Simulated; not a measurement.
# Si on a Al₂Ru(110) slab cut from the I4/mmm phase: a line through an energy map

Aim: follow the energy of Si on a Al₂Ru(110) slab cut from the I4/mmm phase (9 atoms of substrate and one adsorbate in a 1 × 1 cell) along one coordinate, position of Si10 along the second surface vector, from above Al7, with the other held at position of Si10 along the first surface vector, from above Al7 = 0.000.

Method: DFT PBE+D3(BJ), scalar-relativistic, plane waves, PAW.

3 further runs of the same task are left out: 3 set aside as unsound or not needed. Runs told in other sessions of the task aren't counted.

### 1 The starting structure

It takes space group Cm (No. 8, monoclinic). Conventional cell: a = 8.375 Å, b = 4.408 Å, c = 21.777 Å, α = 90.00°, β = 90.00°, γ = 90.00°. Around Al (site symmetry m) lie 4 Ru at 2.58 to 2.85 Å and 4 Al at 2.67 to 2.68 Å. Ru (site symmetry m) is surrounded by 8 Al at 2.57 to 2.85 Å. Al (site symmetry m) has 5 Ru at 2.51 to 2.86 Å and 5 Al at 2.65 to 2.73 Å in its first shell of neighbours. Ru (site symmetry m) has 10 Al at 2.57 to 2.86 Å in its first shell of neighbours. Al (site symmetry m) is surrounded by 4 Ru at 2.59 to 2.84 Å and 6 Al at 2.66 to 3.17 Å and 1 Si at 3.30 Å. Around Al (site symmetry m) lie 4 Ru at 2.59 to 2.84 Å and 4 Al at 2.66 to 2.73 Å. Only part of the 10 independent sites is listed.

As a file:

```cif
data_structure
_symmetry_space_group_name_H-M 'Cm'
_symmetry_Int_Tables_number 8
_cell_length_a 8.3748
_cell_length_b 4.4084
_cell_length_c 21.7771
_cell_angle_alpha 90.000
_cell_angle_beta 90.000
_cell_angle_gamma 90.000
_cell_volume 804.00
loop_
_atom_site_label
_atom_site_type_symbol
_atom_site_symmetry_multiplicity
_atom_site_Wyckoff_symbol
_atom_site_fract_x
_atom_site_fract_y
_atom_site_fract_z
_atom_site_occupancy
Al1 Al 2 a 0.33983 0.50000 0.18368 1
Al2 Al 2 a 0.15993 0.00000 0.18368 1
Ru1 Ru 2 a 0.99988 0.50000 0.18368 1
Al3 Al 2 a 0.34149 0.00000 0.28490 1
Al4 Al 2 a 0.15826 0.50000 0.28490 1
Ru2 Ru 2 a 0.99988 0.00000 0.28465 1
Al5 Al 2 a 0.33869 0.50000 0.38927 1
Al6 Al 2 a 0.16107 0.00000 0.38927 1
Ru3 Ru 2 a 0.99988 0.50000 0.38278 1
Si1 Si 2 a 0.33869 0.50000 0.54080 1
```

This is the geometry of the first run shown, built on a cell relaxed beforehand with the same method.

### 2 What is varied

Atoms count from 1 in the order of the input.

Si is moved over the surface cell at a fixed height above a rigid substrate; the origin of the map has the adsorbate above Al7; the height is held at 3.30 Å.

- position of Si10 along the first surface vector, from above Al7: 6 values from 0.000 to 0.833, periodic
- position of Si10 along the second surface vector, from above Al7: 6 values from 0.000 to 0.833, periodic

Nothing else is relaxed. Points are written as (first, second).

The two vectors of the plane (Å): (4.408, 0.000, 0.000); (-2.204, 4.187, 0.000).

### 3 Point (0/6, 0/6) of the map's two axes

A dipole layer in the vacuum cancels the field that periodic copies would set up if the slab's two faces differ.

input.yaml

```yaml
crystal:
  lattice:
    - [4.408400759, 0.0, 0.0]
    - [-2.2042003795, 4.187377463, 0.0]
    - [0.0, 0.0, 21.7771310464]
  atoms:
    - { symbol: Al, position: [0.8399515956, 0.6799031913, 0.1836789241] }
    - { symbol: Al, position: [0.1600484044, 0.3200968087, 0.1836789241] }
    - { symbol: Ru, position: [0.5, 0.0, 0.1836789241] }
    - { symbol: Al, position: [0.3415792432, 0.6832293821, 0.2848992174] }
    - { symbol: Al, position: [0.6584207568, 0.3167706179, 0.2848992174] }
    - { symbol: Ru, position: [0.0, 0.0, 0.284654888] }
    - { symbol: Al, position: [0.8389338717, 0.677622849, 0.3892675775] }
    - { symbol: Al, position: [0.1610661283, 0.322377151, 0.3892675775] }
    - { symbol: Ru, position: [0.5, 0.0, 0.382775053] }
    - { symbol: Si, position: [0.8389338717, 0.677622849, 0.5408026898] }
basis:
  ecutwfc: 420
kpoints:
  mp_grid: { grid: [7, 7, 1] }
hamiltonian:
  xc: pbe
  pseudopotentials: { kind: paw, paw: { folder: soft_1 } }
  dispersion: d3bj
scf:
  occupations: { method: gaussian, width: 0.1 }
output:
  forces: true
  eigenvalues: true
efield:
  axis: 3
  dipole_correction: true
  ramp_width: 0.04
```

On the command line:

```
dft run input.yaml --threads 1 --pin off --max-ram 3072MiB --backend cpu --events-out ev --progress --plain --runs-dir out
```

Output (excerpt; [...] marks lines left out):

```text
Warning: RAYON_NUM_THREADS=1 ignored (pool sized by the plan → 1); use --threads N
[...]
Pseudopotentials: kind: paw
Pseudopotential: Al, paw, valence charge 3, recommended cutoff 420 eV (normal), <dir>
Pseudopotential: Ru, paw, valence charge 16, recommended cutoff 420 eV (normal), <dir>
Pseudopotential: Si, paw, valence charge 4, recommended cutoff 420 eV (normal), <dir>
Functional definition: PBE
[...]
Crystal: 10 atoms, lattice volume = 401.998 Å³
Basis set: ecut = 420 eV, 7831 PW (Γ), exchange–correlation on 60×64×300 points (8 copies of the dense FFT grid, shifted against one another)
Bands: 45, of which v1, the nominal top of the filled ones, is band 35 counted from 1 (34 counted from 0)
Symmetry: 1 space group operations
Space group: P1 (ITA 1), of the structure as read, at distance tolerance 7.4e-5 Å
k-points: 25 of 49 (time reversal used)
[...]
SCF iter   1: F=—  HF=-21505.567857 eV  |F-HF|=—  |Δ(HF+E_count)|=         —  Δρ=4.08e-2  dr2=6.34e1  ethr=3.10e-3  p=-0.000 e·Å  D=-2.00e-8 V/Å  ΔV_dip=0.00 eV  dr2_dipole=1.62e1  V_vac-E_F(+/−)=6.70/6.70 eV  ⟨swp⟩=9.7  Hψ=5820  notcnv=0
[...]
SCF iter  18: F=-21498.897590 eV  HF=-21498.897590 eV  |F-HF|=3.20e-8  |Δ(HF+E_count)|=   3.92e-7  Δρ=2.72e-6  dr2=6.98e-8  ethr=1.43e-10  p=0.015 e·Å  D=6.76e-3 V/Å  ΔV_dip=-0.15 eV  dr2_dipole=1.53e-8  V_vac-E_F(+/−)=4.22/4.37 eV  ⟨swp⟩=28.2  Hψ=9670  notcnv=0
[...]
SCF converged after 18 iterations
Free energy (F): -21498.897590 eV
[...]
E sigma→0 (E₀):  -21498.875119 eV
Entropy (-TS):   -0.044943 eV (-4.494 meV/atom)
Fermi energy:    1.849210 eV
Dipole field:    D = 0.006877 V/Å  (p = 0.015277 e·Å, saw-weighted, corrected)
Work function:   Φ+ = 4.2209 eV   Φ− = 4.3706 eV
Levels:          The Fermi level and band energies are counted from a zero that moves with the ramp; work functions are not
[...]
--- Forces (eV/Å), atoms counted from 1 ---
  atom   1  Al    -0.00006676    -0.18116735    -0.30594216
  atom   2  Al     0.00006063     0.18962185    -0.29909343
  atom   3  Ru    -0.00000939     0.01832326     0.62897078
  atom   4  Al     0.00220601     0.00896818    -0.05402891
  atom   5  Al    -0.00219621    -0.00673349    -0.03234958
  atom   6  Ru    -0.00006769    -0.03817960     0.15243558
  atom   7  Al    -0.00737956    -0.01642507     0.61825068
  atom   8  Al     0.00729229    -0.04004014     0.25580343
[...]
--- Band table (eV; the first three rows and the last of 25) ---
[...]
```

Run time: 60 s. Hardware: 1 thread of Intel Xeon 6975P-C (Granite Rapids), shared host; peak memory 0.72 GiB.

This gives work function 4.22 eV (top face), 4.37 eV (bottom face); dipole along +c 0.015 e·Å per cell.

### 4 Point (0/6, 1/6) of the map's two axes

input.yaml: that of step 3 with these lines changed.

```diff
@@ -15,3 +15,3 @@
     - { symbol: Ru, position: [0.5, 0.0, 0.382775053] }
-    - { symbol: Si, position: [0.8389338717, 0.677622849, 0.5408026898] }
+    - { symbol: Si, position: [0.8389338717, 0.8442895156, 0.5408026898] }
 basis:
```

On the command line:

```
dft run input.yaml --threads 1 --pin off --max-ram 3072MiB --backend cpu --events-out ev --progress --plain --runs-dir out
```

Output (excerpt; [...] marks lines left out):

```text
[...]
SCF converged after 18 iterations
Free energy (F): -21498.997141 eV
[...]
E sigma→0 (E₀):  -21498.984219 eV
Entropy (-TS):   -0.025844 eV (-2.584 meV/atom)
Fermi energy:    1.870733 eV
Dipole field:    D = 0.008870 V/Å  (p = 0.019706 e·Å, saw-weighted, corrected)
Work function:   Φ+ = 4.1600 eV   Φ− = 4.3532 eV
Levels:          The Fermi level and band energies are counted from a zero that moves with the ramp; work functions are not
[...]
--- Forces (eV/Å), atoms counted from 1 ---
  atom   1  Al     0.00205364    -0.20148934    -0.29388503
  atom   2  Al     0.00023080     0.20897136    -0.28766026
  atom   3  Ru     0.01140361     0.01135231     0.59549399
  atom   4  Al    -0.00113511    -0.01725487    -0.06959916
  atom   5  Al    -0.00926446     0.02355560    -0.05505845
  atom   6  Ru     0.01302183    -0.02019083     0.18341022
  atom   7  Al    -0.01400538    -0.01560912     0.50118414
  atom   8  Al    -0.00174260    -0.02997589     0.27801838
[...]
--- Band table (eV; the first three rows and the last of 25) ---
[...]
```

It took 59 s on 1 thread of Intel Xeon 6975P-C (Granite Rapids), shared host; peak memory 0.72 GiB.

From the log: work function 4.16 eV (top face), 4.35 eV (bottom face); dipole along +c 0.020 e·Å per cell.

### 5 The run at (0/6, 2/6) of the map's two axes

input.yaml: that of step 4 with these lines changed.

```diff
@@ -15,3 +15,3 @@
     - { symbol: Ru, position: [0.5, 0.0, 0.382775053] }
-    - { symbol: Si, position: [0.8389338717, 0.8442895156, 0.5408026898] }
+    - { symbol: Si, position: [0.8389338717, 1.0109561823, 0.5408026898] }
 basis:
```

On the command line:

```
dft run input.yaml --threads 1 --pin off --max-ram 3072MiB --backend cpu --events-out ev --progress --plain --runs-dir out
```

Output (excerpt; [...] marks lines left out):

```text
Warning: RAYON_NUM_THREADS=1 ignored (pool sized by the plan → 1); use --threads N
[...]
Pseudopotentials: kind: paw
Pseudopotential: Al, paw, valence charge 3, recommended cutoff 420 eV (normal), <dir>
Pseudopotential: Ru, paw, valence charge 16, recommended cutoff 420 eV (normal), <dir>
Pseudopotential: Si, paw, valence charge 4, recommended cutoff 420 eV (normal), <dir>
Functional definition: PBE
[...]
Crystal: 10 atoms, lattice volume = 401.998 Å³
Basis set: ecut = 420 eV, 7831 PW (Γ), exchange–correlation on 60×64×300 points (8 copies of the dense FFT grid, shifted against one another)
Bands: 45, of which v1, the nominal top of the filled ones, is band 35 counted from 1 (34 counted from 0)
Symmetry: 1 space group operations
Space group: P1 (ITA 1), of the structure as read, at distance tolerance 7.4e-5 Å
k-points: 25 of 49 (time reversal used)
[...]
SCF converged after 18 iterations
Free energy (F): -21499.049595 eV
[...]
E sigma→0 (E₀):  -21499.035520 eV
Entropy (-TS):   -0.028151 eV (-2.815 meV/atom)
Fermi energy:    1.852737 eV
Dipole field:    D = 0.006291 V/Å  (p = 0.013976 e·Å, saw-weighted, corrected)
Work function:   Φ+ = 4.2123 eV   Φ− = 4.3493 eV
Levels:          The Fermi level and band energies are counted from a zero that moves with the ramp; work functions are not
[...]
--- Forces (eV/Å), atoms counted from 1 ---
  atom   1  Al     0.00301335    -0.21131321    -0.27717416
  atom   2  Al     0.00335034     0.21091676    -0.27761757
  atom   3  Ru     0.01705459    -0.00097562     0.55938526
  atom   4  Al    -0.00771549    -0.02904691    -0.06454450
  atom   5  Al    -0.01183252     0.02819386    -0.06554635
  atom   6  Ru     0.03080701     0.00095535     0.15120102
  atom   7  Al    -0.02177105     0.03097382     0.36163876
  atom   8  Al    -0.00681430    -0.02795339     0.37572307
[...]
--- Band table (eV; the first three rows and the last of 25) ---
[...]
```

Run time: 61 s. Hardware: 1 thread of Intel Xeon 6975P-C (Granite Rapids), shared host; peak memory 0.73 GiB.

This gives work function 4.21 eV (top face), 4.35 eV (bottom face); dipole along +c 0.014 e·Å per cell.

### 6 Point (0/6, 3/6) of the map's two axes

input.yaml: that of step 5 with these lines changed.

```diff
@@ -15,3 +15,3 @@
     - { symbol: Ru, position: [0.5, 0.0, 0.382775053] }
-    - { symbol: Si, position: [0.8389338717, 1.0109561823, 0.5408026898] }
+    - { symbol: Si, position: [0.8389338717, 1.177622849, 0.5408026898] }
 basis:
```

On the command line:

```
dft run input.yaml --threads 1 --pin off --max-ram 3072MiB --backend cpu --events-out ev --progress --plain --runs-dir out
```

Output (excerpt; [...] marks lines left out):

```text
Warning: RAYON_NUM_THREADS=1 ignored (pool sized by the plan → 1); use --threads N
[...]
Pseudopotentials: kind: paw
Pseudopotential: Al, paw, valence charge 3, recommended cutoff 420 eV (normal), <dir>
Pseudopotential: Ru, paw, valence charge 16, recommended cutoff 420 eV (normal), <dir>
Pseudopotential: Si, paw, valence charge 4, recommended cutoff 420 eV (normal), <dir>
Functional definition: PBE
[...]
Crystal: 10 atoms, lattice volume = 401.998 Å³
Basis set: ecut = 420 eV, 7831 PW (Γ), exchange–correlation on 60×64×300 points (8 copies of the dense FFT grid, shifted against one another)
Bands: 45, of which v1, the nominal top of the filled ones, is band 35 counted from 1 (34 counted from 0)
Symmetry: 1 space group operations
Space group: P1 (ITA 1), of the structure as read, at distance tolerance 7.4e-5 Å
k-points: 25 of 49 (time reversal used)
[...]
SCF converged after 17 iterations
Free energy (F): -21499.010213 eV
[...]
E sigma→0 (E₀):  -21498.992118 eV
Entropy (-TS):   -0.036190 eV (-3.619 meV/atom)
Fermi energy:    1.785710 eV
Dipole field:    D = 0.001110 V/Å  (p = 0.002466 e·Å, saw-weighted, corrected)
Work function:   Φ+ = 4.3504 eV   Φ− = 4.3746 eV
Levels:          The Fermi level and band energies are counted from a zero that moves with the ramp; work functions are not
[...]
--- Forces (eV/Å), atoms counted from 1 ---
  atom   1  Al     0.00530243    -0.19624215    -0.25484501
  atom   2  Al     0.00234326     0.19330172    -0.25972594
  atom   3  Ru     0.00532394    -0.01131859     0.52068364
  atom   4  Al    -0.00553302    -0.02431789    -0.03019081
  atom   5  Al    -0.00791966     0.00377881    -0.04105315
  atom   6  Ru     0.06317201    -0.00239520     0.03668811
  atom   7  Al    -0.02424221     0.06852711     0.34240658
  atom   8  Al     0.01314135    -0.04399246     0.48495431
[...]
--- Band table (eV; the first three rows and the last of 25) ---
[...]
```

It took 59 s on 1 thread of Intel Xeon 6975P-C (Granite Rapids), shared host; peak memory 0.73 GiB.

This gives work function 4.35 eV (top face), 4.37 eV (bottom face).

### 7 Point (0/6, 4/6) of the map's two axes

input.yaml: that of step 6 with these lines changed.

```diff
@@ -15,3 +15,3 @@
     - { symbol: Ru, position: [0.5, 0.0, 0.382775053] }
-    - { symbol: Si, position: [0.8389338717, 1.177622849, 0.5408026898] }
+    - { symbol: Si, position: [0.8389338717, 1.3442895156, 0.5408026898] }
 basis:
```

On the command line:

```
dft run input.yaml --threads 1 --pin off --max-ram 3072MiB --backend cpu --events-out ev --progress --plain --runs-dir out
```

Output (excerpt; [...] marks lines left out):

```text
[...]
SCF converged after 17 iterations
Free energy (F): -21498.948862 eV
[...]
E sigma→0 (E₀):  -21498.931085 eV
Entropy (-TS):   -0.035555 eV (-3.555 meV/atom)
Fermi energy:    1.820605 eV
Dipole field:    D = 0.005969 V/Å  (p = 0.013261 e·Å, saw-weighted, corrected)
Work function:   Φ+ = 4.2537 eV   Φ− = 4.3837 eV
Levels:          The Fermi level and band energies are counted from a zero that moves with the ramp; work functions are not
[...]
--- Forces (eV/Å), atoms counted from 1 ---
  atom   1  Al     0.00825732    -0.18085398    -0.27721437
  atom   2  Al    -0.00439996     0.18032959    -0.28002398
  atom   3  Ru     0.00155244    -0.00785810     0.57951575
  atom   4  Al    -0.00559519    -0.01925369    -0.03317584
  atom   5  Al    -0.00140082    -0.01639565    -0.03869793
  atom   6  Ru     0.03026023    -0.01680255     0.03262811
  atom   7  Al    -0.05108664     0.05495947     0.39898459
  atom   8  Al     0.03166262    -0.03774053     0.43208115
[...]
--- Band table (eV; the first three rows and the last of 25) ---
[...]
```

Wall time 52 s (1 thread of Intel Xeon 6975P-C (Granite Rapids), shared host); peak memory 0.72 GiB.

This gives work function 4.25 eV (top face), 4.38 eV (bottom face); dipole along +c 0.013 e·Å per cell.

### 8 Grid point (0/6, 5/6) of the map's two axes

input.yaml: that of step 7 with these lines changed.

```diff
@@ -15,3 +15,3 @@
     - { symbol: Ru, position: [0.5, 0.0, 0.382775053] }
-    - { symbol: Si, position: [0.8389338717, 1.3442895156, 0.5408026898] }
+    - { symbol: Si, position: [0.8389338717, 1.5109561823, 0.5408026898] }
 basis:
```

On the command line:

```
dft run input.yaml --threads 1 --pin off --max-ram 3072MiB --backend cpu --events-out ev --progress --plain --runs-dir out
```

Output (excerpt; [...] marks lines left out):

```text
[...]
SCF converged after 20 iterations
Free energy (F): -21498.896209 eV
[...]
E sigma→0 (E₀):  -21498.877562 eV
Entropy (-TS):   -0.037294 eV (-3.729 meV/atom)
Fermi energy:    1.852353 eV
Dipole field:    D = 0.008902 V/Å  (p = 0.019777 e·Å, saw-weighted, corrected)
Work function:   Φ+ = 4.1835 eV   Φ− = 4.3773 eV
Levels:          The Fermi level and band energies are counted from a zero that moves with the ramp; work functions are not
[...]
--- Forces (eV/Å), atoms counted from 1 ---
  atom   1  Al     0.00709349    -0.17438850    -0.29992428
  atom   2  Al    -0.00421054     0.17738038    -0.29881753
  atom   3  Ru     0.00015661     0.00456556     0.63009379
  atom   4  Al    -0.00359444     0.00258216    -0.04762683
  atom   5  Al    -0.00001591    -0.02298519    -0.03405567
  atom   6  Ru    -0.01832511    -0.02976308     0.09795600
  atom   7  Al    -0.04591356     0.02641098     0.53593536
  atom   8  Al     0.01750574    -0.04026698     0.32220813
[...]
--- Band table (eV; the first three rows and the last of 25) ---
[...]
```

Run time: 62 s. Hardware: 1 thread of Intel Xeon 6975P-C (Granite Rapids), shared host; peak memory 0.73 GiB.

Read from this run: work function 4.18 eV (top face), 4.38 eV (bottom face); dipole along +c 0.020 e·Å per cell.

### 9 What came out

```
position of Si10 along the second surface vector, from above Al7  step  energy (meV)  slope (meV per unit fraction)  work function of the top face (eV)  dipole moment (e·Å)
                                                           0.000     3           152                           −447                               4.221                0.015
                                                           0.167     4            52                           −563                               4.160                0.020
                                                           0.333     5             0                            −14                               4.212                0.014
                                                           0.500     6            39                            378                               4.350                0.003
                                                           0.667     7           101                            340                               4.254                0.013
                                                           0.833     8           153                            282                               4.184                0.020
```

Energies count from the lowest point of the line. Slopes come from the forces (and the stress, where the cell changes), not from differences of energies.

**Reading.** The lowest point computed on the line is at 0.333. A fit to energies and slopes at the lowest point and its two neighbours puts the minimum at 0.3367, with a curvature of about 3800 meV per (unit fraction)². The highest point computed, at 0.833, lies 153 meV above the lowest. This is one cut through a surface in two coordinates; the map's lowest point lies off it. The host is rigid and the atom is kept to this plane, so wells and barriers of the map are not those of diffusion.
